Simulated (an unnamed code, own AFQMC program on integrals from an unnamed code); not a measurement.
# GeH− (singlet): quantum Monte Carlo beside coupled cluster, aug-cc-pVDZ

Aim: compute GeH− (singlet) with auxiliary-field quantum Monte Carlo on the same integrals as coupled cluster, and set the energies side by side.

Computed with the unnamed code, Gaussian basis, and an in-house AFQMC program on its integrals; all values are calculated. Level: aug-cc-pVDZ, frozen cores.

To be run: Full CI; PBE (unrestricted); CCSD(T) on RHF; r2SCAN (unrestricted); PBE0 (unrestricted); B3LYP (unrestricted); Full CI; CCSDT(Q) on RHF; wB97M-V (unrestricted); B2PLYP (unrestricted); CCSDTQ on RHF; CCSD(T) on RHF; Phaseless AFQMC, CISD trial on RHF; Phaseless AFQMC, single-determinant trial on RHF; Free-projection AFQMC, CISD trial on RHF; Free-projection AFQMC, CISD trial on RHF; Free-projection AFQMC, single-determinant trial on RHF; UHF; CCSD(T) on UHF; Full CI in the symmetry of the determinant; CCSDT(Q) on UHF; CCSDTQ on UHF; Phaseless AFQMC, CISD trial on UHF; Phaseless AFQMC, single-determinant trial on UHF; Free-projection AFQMC, CISD trial on UHF; Free-projection AFQMC, CISD trial on UHF; Free-projection AFQMC, single-determinant trial on UHF.

**1. The geometry**

The geometry is a PBE0/def2-TZVPD stationary point (not a proven minimum). No spin-orbit coupling is included. The filled d shell of Ge may be among the frozen orbitals whatever the setting's name suggests; the logs give the count.

2 atoms, charge -1, spin multiplicity 1.

Atoms are counted from 1 here; the program's logs count them from 0.

Bond lengths: Ge1–H2 1.633 Å.

**2. Full CI**

Contents of in.yaml:

```yaml
crystal:
  periodic: [false, false, false]
  atoms:
    - {symbol: Ge, position_ang: [0.000000, 0.000000, 0.000000]}
    - {symbol: H, position_ang: [0.000000, 0.000000, 1.633171]}
basis:
  gaussian: {orbitals: aug-cc-pVDZ}
total_charge: -1
correlation: {method: fci, electrons: outside_noble_gas}
```

Run with:

```bash
$ dft run in.yaml --threads 1 --pin off --events-out ev --progress --plain --max-ram 16896MiB --backend cuda --devices 0, --max-vram 18GiB
```

Output, shortened:

```text
Functional definition: HF
  name "HF"
  cite "Fock, Z. Phys. 61, 126 (1930) doi:10.1007/BF01340294"
  parent pbe
[...]
779 factors; integrals over basis functions are off by at most 1.9e-7 eV
[...]
mean field -56486.59079169 eV, -2075.8439236083 hartree, gradient 1.9e-6 eV, S^2 0.000000; 5 other end points of the search recorded, 0 dependent functions left out; unrestricted orbitals would lower it
14 core orbitals not correlated: weight in the atoms' cores, before any rotation towards them, 1.000 or more for the frozen orbitals, at most 0.000 for the correlated occupied ones
reference -56486.59079169 eV, -2075.8439236083 hartree; 3, 3 occupied and 28, 28 virtual orbitals, 779 factors
state -56489.99346662 eV, -2075.9689696054 hartree
Total energy: -56489.99346662 eV, -2075.9689696054 hartree
```

Wall time 16 s (1 × NVIDIA H100 80GB HBM3 with 1 thread of AMD EPYC 7R13 (Zen 3), shared host); peak host memory 1.5 GiB.

From the report: 5,065,957 determinants, symmetry A1.

**3. PBE (unrestricted)**

Changes to in.yaml since step 2:

```diff
@@ -8,2 +8,4 @@
 total_charge: -1
-correlation: {method: fci, electrons: outside_noble_gas}
+magnetization: {spin_polarized: true, initial_magnetization: 0}
+hamiltonian: {xc: {name: PBE}}
+output: {orbitals: {seedname: orbitals}}
```

Run with:

```bash
$ dft run in.yaml --threads 1 --pin off --events-out ev --progress --plain --max-ram 5632MiB --backend cpu
```

Output, shortened:

```text
Functional definition: PBE
  name "PBE"
  cite "Perdew, Burke & Ernzerhof, Phys. Rev. Lett. 77, 3865 (1996) doi:10.1103/PhysRevLett.77.3865"
  parent pbe
[...]
503 factors; their error is unknown
[...]
mean field -56524.00613459 eV, -2077.2189120986 hartree, gradient 2.6e-5 eV, S^2 1.004797; 9 other end points of the search recorded, 0 dependent functions left out
reference -56524.00616504 eV, -2077.2189132177 hartree; 17, 17 occupied and 28, 28 virtual orbitals, 503 factors
Total energy: -56524.00616504 eV, -2077.2189132177 hartree
```

It took 3.6 s on 1 thread of AMD EPYC 7R13 (Zen 3), shared host; peak memory 1.5 GiB.

From the report: ⟨S²⟩ of the determinant 1.005 (pure singlet: 0.00). The determinant is far from a pure spin state, so its energy mixes those of several spin states (harmless only where they are near-degenerate, as at dissociation).

**4. CCSD(T) on RHF**

Contents of in.yaml:

```yaml
crystal:
  periodic: [false, false, false]
  atoms:
    - {symbol: Ge, position_ang: [0.000000, 0.000000, 0.000000]}
    - {symbol: H, position_ang: [0.000000, 0.000000, 1.633171]}
basis:
  gaussian: {orbitals: aug-cc-pVDZ}
total_charge: -1
magnetization: {spin_polarized: false}
correlation: {method: ccsd_t, electrons: outside_noble_gas, hamiltonian_folder: ham}
```

Run with:

```bash
$ dft run in.yaml --threads 1 --pin off --events-out ev --progress --plain --max-ram 16896MiB --backend cuda --devices 0, --max-vram 18GiB
```

Output, shortened:

```text
Functional definition: HF
  name "HF"
  cite "Fock, Z. Phys. 61, 126 (1930) doi:10.1007/BF01340294"
  parent pbe
[...]
493 factors; integrals over basis functions are off by at most 8.3e-4 eV
[...]
mean field -56486.59076640 eV, -2075.8439226789 hartree, gradient 1.8e-6 eV, S^2 0.000000; 5 other end points of the search recorded, 0 dependent functions left out; unrestricted orbitals would lower it
[...]
reference -56486.59076640 eV, -2075.8439226789 hartree; 3, 3 occupied and 28, 28 virtual orbitals, 493 factors
second order -2.42250590 eV of doubles, -0.00000000 eV of singles
cycle   1  -3.11293562 eV  change   -1.0e-3 eV  update   4.2e-3
[...]
cycle   9  -3.11914847 eV  change    5.7e-6 eV  update   7.2e-6
perturbative correction -0.12770124 eV, -0.0046929339 hartree
Total energy: -56489.83761611 eV, -2075.9632422049 hartree
```

Wall time 5.5 s (1 × NVIDIA H100 80GB HBM3 with 1 thread of AMD EPYC 7R13 (Zen 3), shared host); peak host memory 1.5 GiB.

From the report: correlation -3.2468 eV; T1 0.012; largest double amplitude 0.16.

This run also writes the integrals to the folder ham.

**5. r2SCAN (unrestricted)**

Changes to in.yaml since step 4:

```diff
@@ -8,3 +8,3 @@
 total_charge: -1
-magnetization: {spin_polarized: false}
-correlation: {method: ccsd_t, electrons: outside_noble_gas, hamiltonian_folder: ham}
+magnetization: {spin_polarized: true, initial_magnetization: 0}
+hamiltonian: {xc: {name: r2SCAN}}
```

Run with:

```bash
$ dft run in.yaml --threads 1 --pin off --events-out ev --progress --plain --max-ram 5632MiB --backend cpu
```

Output, shortened:

```text
Functional definition: r2SCAN
  name "r2SCAN"
  cite "Furness, Kaplan, Ning, Perdew & Sun, J. Phys. Chem. Lett. 11, 8208 (2020) doi:10.1021/acs.jpclett.0c02405"
  cite "Furness, Kaplan, Ning, Perdew & Sun, J. Phys. Chem. Lett. 11, 9248 (2020) doi:10.1021/acs.jpclett.0c03077"
  parent r2scan
[...]
503 factors; their error is unknown
[...]
mean field -56532.33417362 eV, -2077.5249618881 hartree, gradient 8.9e-5 eV, S^2 1.011718; 8 other end points of the search recorded, 0 dependent functions left out
reference -56532.33422399 eV, -2077.5249637391 hartree; 17, 17 occupied and 28, 28 virtual orbitals, 503 factors
Total energy: -56532.33422399 eV, -2077.5249637391 hartree
```

Run time: 8 s. Hardware: 1 thread of AMD EPYC 7R13 (Zen 3), shared host; peak memory 1.5 GiB.

From the report: ⟨S²⟩ of the determinant 1.012 (pure singlet: 0.00). The determinant is far from a pure spin state, so its energy mixes those of several spin states (harmless only where they are near-degenerate, as at dissociation).

**6. PBE0 (unrestricted)**

Changes to in.yaml since step 5:

```diff
@@ -9,2 +9,3 @@
 magnetization: {spin_polarized: true, initial_magnetization: 0}
-hamiltonian: {xc: {name: r2SCAN}}
+hamiltonian: {xc: {name: PBE0}}
+output: {orbitals: {seedname: orbitals}}
```

Same command.

Output, shortened:

```text
Functional definition: PBE0
  name "PBE0"
  cite "Adamo & Barone, J. Chem. Phys. 110, 6158 (1999) doi:10.1063/1.478522"
  cite "Perdew, Burke & Ernzerhof, Phys. Rev. Lett. 77, 3865 (1996) doi:10.1103/PhysRevLett.77.3865"
  parent pbe
[...]
493 factors; integrals over basis functions are off by at most 8.3e-4 eV
[...]
mean field -56525.44893123 eV, -2077.2719338973 hartree, gradient 7.1e-5 eV, S^2 1.008124; 4 other end points of the search recorded, 0 dependent functions left out
reference -56525.44895456 eV, -2077.2719347546 hartree; 17, 17 occupied and 28, 28 virtual orbitals, 493 factors
Total energy: -56525.44895456 eV, -2077.2719347546 hartree
```

It took 2.6 s on 1 thread of AMD EPYC 7R13 (Zen 3), shared host; peak memory 1.5 GiB.

From the report: ⟨S²⟩ of the determinant 1.008 (pure singlet: 0.00). The determinant is far from a pure spin state, so its energy mixes those of several spin states (harmless only where they are near-degenerate, as at dissociation).

**7. B3LYP (unrestricted)**

Changes to in.yaml since step 6:

```diff
@@ -9,3 +9,2 @@
 magnetization: {spin_polarized: true, initial_magnetization: 0}
-hamiltonian: {xc: {name: PBE0}}
-output: {orbitals: {seedname: orbitals}}
+hamiltonian: {xc: {name: B3LYP}}
```

Launched as before.

Output, shortened:

```text
Functional definition: B3LYP
  name "B3LYP"
  cite "Stephens, Devlin, Chabalowski & Frisch, J. Phys. Chem. 98, 11623 (1994) doi:10.1021/j100096a001"
  cite "Becke, Phys. Rev. A 38, 3098 (1988) doi:10.1103/PhysRevA.38.3098"
  cite "Lee, Yang & Parr, Phys. Rev. B 37, 785 (1988) doi:10.1103/PhysRevB.37.785"
  cite "Vosko, Wilk & Nusair, Can. J. Phys. 58, 1200 (1980) doi:10.1139/p80-159"
[...]
493 factors; integrals over basis functions are off by at most 8.3e-4 eV
[...]
mean field -56534.07341334 eV, -2077.5888777690 hartree, gradient 1.4e-5 eV, S^2 1.005041; 8 other end points of the search recorded, 0 dependent functions left out
reference -56534.07356706 eV, -2077.5888834179 hartree; 17, 17 occupied and 28, 28 virtual orbitals, 493 factors
Total energy: -56534.07356706 eV, -2077.5888834179 hartree
```

Run time: 4 s. Hardware: 1 thread of AMD EPYC 7R13 (Zen 3), shared host; peak memory 1.5 GiB.

From the report: ⟨S²⟩ of the determinant 1.005 (pure singlet: 0.00). The determinant is far from a pure spin state, so its energy mixes those of several spin states (harmless only where they are near-degenerate, as at dissociation).

**8. Full CI**

Contents of in.yaml:

```yaml
hamiltonian:
  integrals:
    folder: ../ham
correlation: {method: fci}
```

Run with:

```bash
$ dft run in.yaml --threads 1 --pin off --events-out ev --progress --plain --max-ram 16896MiB --backend cuda --devices 0, --max-vram 18GiB
```

Output:

```text
Functional definition: HF
  name "HF"
  cite "Fock, Z. Phys. 61, 126 (1930) doi:10.1007/BF01340294"
  parent pbe
  exchange = exact_x
  correlation = 0
reference -56486.59076640 eV, -2075.8439226789 hartree; 3, 3 occupied and 28, 28 virtual orbitals, 493 factors
state -56489.99344132 eV, -2075.9689686758 hartree
Total energy: -56489.99344132 eV, -2075.9689686758 hartree
```

It took 14 s on 1 × NVIDIA H100 80GB HBM3 with 1 thread of AMD EPYC 7R13 (Zen 3), shared host; peak host memory 1.5 GiB.

From the report: 5,065,957 determinants.

**9. CCSDT(Q) on RHF**

Contents of in.yaml:

```yaml
crystal:
  periodic: [false, false, false]
  atoms:
    - {symbol: Ge, position_ang: [0.000000, 0.000000, 0.000000]}
    - {symbol: H, position_ang: [0.000000, 0.000000, 1.633171]}
basis:
  gaussian: {orbitals: aug-cc-pVDZ}
total_charge: -1
magnetization: {spin_polarized: false}
correlation: {method: ccsdt_q, electrons: outside_noble_gas}
```

Launched as before.

Output, shortened:

```text
Functional definition: HF
  name "HF"
  cite "Fock, Z. Phys. 61, 126 (1930) doi:10.1007/BF01340294"
  parent pbe
[...]
779 factors; integrals over basis functions are off by at most 1.9e-7 eV
[...]
mean field -56486.59079169 eV, -2075.8439236083 hartree, gradient 1.9e-6 eV, S^2 0.000000; 5 other end points of the search recorded, 0 dependent functions left out; unrestricted orbitals would lower it
[...]
reference -56486.59079169 eV, -2075.8439236083 hartree; 3, 3 occupied and 28, 28 virtual orbitals, 779 factors
second order -2.42251055 eV of doubles, -0.00000000 eV of singles
cycle   1  -2.88106246 eV  change   -4.6e-1 eV  update   7.6e-2
[...]
cycle  20  -3.37364159 eV  change    5.4e-7 eV  update   6.0e-7
perturbative correction -0.03646297 eV, -0.0013399895 hartree
WARN: these amplitudes may be one of several solutions (largest doubles amplitude 0.63, level shift 0.00 eV)
Total energy: -56490.00089626 eV, -2075.9692426396 hartree
```

Wall time 3.9 s (1 × NVIDIA H100 80GB HBM3 with 1 thread of AMD EPYC 7R13 (Zen 3), shared host); peak host memory 1.5 GiB.

From the report: correlation -3.4101 eV; T1 0.013; largest double amplitude 0.63. The report flags that the cluster equations may have other roots.

**10. wB97M-V (unrestricted)**

Changes to in.yaml since step 9:

```diff
@@ -8,3 +8,4 @@
 total_charge: -1
-magnetization: {spin_polarized: false}
-correlation: {method: ccsdt_q, electrons: outside_noble_gas}
+magnetization: {spin_polarized: true, initial_magnetization: 0}
+hamiltonian: {xc: {name: wB97M-V}}
+output: {orbitals: {seedname: orbitals}}
```

Run with:

```bash
$ dft run in.yaml --threads 1 --pin off --events-out ev --progress --plain --max-ram 5632MiB --backend cpu
```

Output, shortened:

```text
Functional definition: wB97M-V
  name "wB97M-V"
  cite "Mardirossian & Head-Gordon, J. Chem. Phys. 144, 214110 (2016) doi:10.1063/1.4952647"
  cite "Becke, J. Chem. Phys. 107, 8554 (1997) doi:10.1063/1.475007"
  cite "Vydrov & Van Voorhis, J. Chem. Phys. 133, 244103 (2010) doi:10.1063/1.3521275"
  # Of w^i u^j: cxij and so on, Table III.
[...]
  gx(w, u) = 1 - cx + cx01*u + cx10*w
[...]
493 factors; integrals over basis functions are off by at most 8.3e-4 eV
170 factors; integrals over basis functions are off by at most 6.0e-4 eV
[...]
mean field -56529.35244497 eV, -2077.4153853812 hartree, gradient 2.2e-5 eV, S^2 1.005476; 4 other end points of the search recorded, 0 dependent functions left out
reference -56529.35247195 eV, -2077.4153863728 hartree; 17, 17 occupied and 28, 28 virtual orbitals, 493 factors
Total energy: -56529.35247195 eV, -2077.4153863728 hartree
```

Run time: 6.5 s. Hardware: 1 thread of AMD EPYC 7R13 (Zen 3), shared host; peak memory 1.5 GiB.

From the report: ⟨S²⟩ of the determinant 1.005 (pure singlet: 0.00). The determinant is far from a pure spin state, so its energy mixes those of several spin states (harmless only where they are near-degenerate, as at dissociation).

**11. B2PLYP (unrestricted)**

Changes to in.yaml since step 10:

```diff
@@ -9,3 +9,3 @@
 magnetization: {spin_polarized: true, initial_magnetization: 0}
-hamiltonian: {xc: {name: wB97M-V}}
-output: {orbitals: {seedname: orbitals}}
+hamiltonian: {xc: {name: B2PLYP}}
+correlation: {electrons: outside_noble_gas}
```

Launched as before.

Output, shortened:

```text
Functional definition: B2PLYP
  name "B2PLYP"
  cite "Grimme, J. Chem. Phys. 124, 034108 (2006) doi:10.1063/1.2148954"
  cite "Becke, Phys. Rev. A 38, 3098 (1988) doi:10.1103/PhysRevA.38.3098"
  cite "Lee, Yang & Parr, Phys. Rev. B 37, 785 (1988) doi:10.1103/PhysRevB.37.785"
[...]
493 factors; integrals over basis functions are off by at most 8.3e-4 eV
[...]
mean field -56520.45676865 eV, -2077.0884753061 hartree, gradient 1.4e-6 eV, S^2 1.011221; 3 other end points of the search recorded, 0 dependent functions left out
14 core orbitals not correlated: weight in the atoms' cores, before any rotation towards them, 1.000 or more for the frozen orbitals, at most 0.000 for the correlated occupied ones
reference -56520.45686469 eV, -2077.0884788355 hartree; 3, 3 occupied and 28, 28 virtual orbitals, 493 factors
second order -2.68786525 eV of doubles, -0.00000000 eV of singles
Total energy: -56521.18258830 eV, -2077.1151486866 hartree
```

Wall time 2 s (1 thread of AMD EPYC 7R13 (Zen 3), shared host); peak memory 1.5 GiB.

From the report: ⟨S²⟩ of the determinant 1.011 (pure singlet: 0.00). The determinant is far from a pure spin state, so its energy mixes those of several spin states (harmless only where they are near-degenerate, as at dissociation).

**12. CCSDTQ on RHF**

Contents of in.yaml:

```yaml
crystal:
  periodic: [false, false, false]
  atoms:
    - {symbol: Ge, position_ang: [0.000000, 0.000000, 0.000000]}
    - {symbol: H, position_ang: [0.000000, 0.000000, 1.633171]}
basis:
  gaussian: {orbitals: aug-cc-pVDZ}
total_charge: -1
magnetization: {spin_polarized: false}
correlation: {method: ccsdtq, electrons: outside_noble_gas}
```

Run with:

```bash
$ dft run in.yaml --threads 1 --pin off --events-out ev --progress --plain --max-ram 16896MiB --backend cuda --devices 0, --max-vram 18GiB
```

Output, shortened:

```text
Functional definition: HF
  name "HF"
  cite "Fock, Z. Phys. 61, 126 (1930) doi:10.1007/BF01340294"
  parent pbe
[...]
779 factors; integrals over basis functions are off by at most 1.9e-7 eV
[...]
mean field -56486.59079169 eV, -2075.8439236083 hartree, gradient 1.9e-6 eV, S^2 0.000000; 5 other end points of the search recorded, 0 dependent functions left out; unrestricted orbitals would lower it
[...]
reference -56486.59079169 eV, -2075.8439236083 hartree; 3, 3 occupied and 28, 28 virtual orbitals, 779 factors
second order -2.42251055 eV of doubles, -0.00000000 eV of singles
cycle   1  -2.88106246 eV  change   -4.6e-1 eV  update   7.6e-2
[...]
cycle  25  -3.40193321 eV  change   -1.9e-7 eV  update   5.1e-7
WARN: these amplitudes may be one of several solutions (largest doubles amplitude 0.69, level shift 0.00 eV)
Total energy: -56489.99272490 eV, -2075.9689423478 hartree
```

Run time: 4.2 s. Hardware: 1 × NVIDIA H100 80GB HBM3 with 1 thread of AMD EPYC 7R13 (Zen 3), shared host; peak host memory 1.5 GiB.

From the report: correlation -3.4019 eV; T1 0.013; largest double amplitude 0.69. The report flags that the cluster equations may have other roots.

**13. CCSD(T) on RHF**

Contents of in.yaml:

```yaml
crystal:
  periodic: [false, false, false]
  atoms:
    - {symbol: Ge, position_ang: [0.000000, 0.000000, 0.000000]}
    - {symbol: H, position_ang: [0.000000, 0.000000, 1.633171]}
basis:
  gaussian: {orbitals: "def2-TZVPPD.json"}
total_charge: -1
magnetization: {spin_polarized: false}
correlation: {method: ccsd_t, electrons: outside_noble_gas}
```

The command is unchanged.

Output, shortened:

```text
Functional definition: HF
  name "HF"
  cite "Fock, Z. Phys. 61, 126 (1930) doi:10.1007/BF01340294"
  parent pbe
[...]
429 factors; integrals over basis functions are off by at most 1.2e-3 eV
[...]
mean field -56486.91170632 eV, -2075.8557170035 hartree, gradient 2.1e-6 eV, S^2 0.000000; 2 other end points of the search recorded, 0 dependent functions left out; unrestricted orbitals would lower it
[...]
reference -56486.91170632 eV, -2075.8557170035 hartree; 3, 3 occupied and 54, 54 virtual orbitals, 429 factors
second order -2.82595011 eV of doubles, -0.00000000 eV of singles
cycle   1  -3.27316505 eV  change   -4.5e-1 eV  update   6.7e-2
[...]
cycle  12  -3.54537336 eV  change   -1.8e-6 eV  update   4.9e-6
perturbative correction -0.17557401 eV, -0.0064522259 hartree
Total energy: -56490.63265369 eV, -2075.9924592971 hartree
```

It took 3.2 s on 1 × NVIDIA H100 80GB HBM3 with 1 thread of AMD EPYC 7R13 (Zen 3), shared host; peak host memory 1.5 GiB.

From the report: correlation -3.7209 eV; T1 0.014; largest double amplitude 0.29.

(Continued in part 2 of 3.)
